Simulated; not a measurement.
# Cd in [Kr] 4d10 5s2: an all-electron calculation

Aim: the levels, the sizes of the orbitals and the parts of the energy of neutral cadmium.

Program: a radial shooting solver on a logarithmic mesh, Libxc functionals. Level of theory: Dirac Kohn-Sham, XLYP, spin-unpolarised, spherical densities, finite nucleus. These are calculated values, not measurements, unless marked.

## (1) What is computed

| Item | Value |
| --- | --- |
| element | cadmium (Z = 48) |
| charge | 0 |
| electrons | 48 |
| configuration | [Kr] 4d10 5s2 |
| nuclear rms radius | 4.6087 fm |

The outer shells:

Cd
```
[Kr] core
4d [↑↓][↑↓][↑↓][↑↓][↑↓]
5s [↑↓]
```

## (2) The run

The run's settings:

```text
Z 48
configuration [Kr] 4d10 5s2 5p0 6s0
relativity Dirac
functional xlyp
spin unpolarised
j_filling energy
nucleus finite rms 4.6087 fm
c 137.035999084
```

Command:

```sh
python run_ks.py task.json out
```

All runs below come from this command, one after another.

Q: Predict the outcome of this run.

As calculated:

| quantity | value |
| --- | --- |
| total energy | -5597.02874 hartree |
| exchange-correlation share of it | 2.78 % |
| −T/E | 1.0486 |
| highest occupied level | 5s1/2, -5.674 eV |
| most extended occupied level | 5s1/2, <r> = 2.91 bohr |
| radius at density 0.001 e/bohr³ | 4.39 bohr |
| maxima of the radial density | 4 |
| ionisation energy, NIST | 8.994 (exp.) eV |

What this shows: The radial density shows 4 maxima for 5 occupied principal shells; where shells overlap, one shows as a shoulder or not at all. Relativity lifts −T/E to 1.049. Minus the highest eigenvalue, 5.674 eV, is 63 % of the tabulated ionisation energy (8.994 eV); the potential of a semilocal functional falls off too fast, so its top eigenvalue is too shallow. 

**Sources of the measured values.**

From NIST: ionisation energy of Cd 8.99382 eV.

Timing: the run behind this took 0.15 s on one thread (processor not recorded).
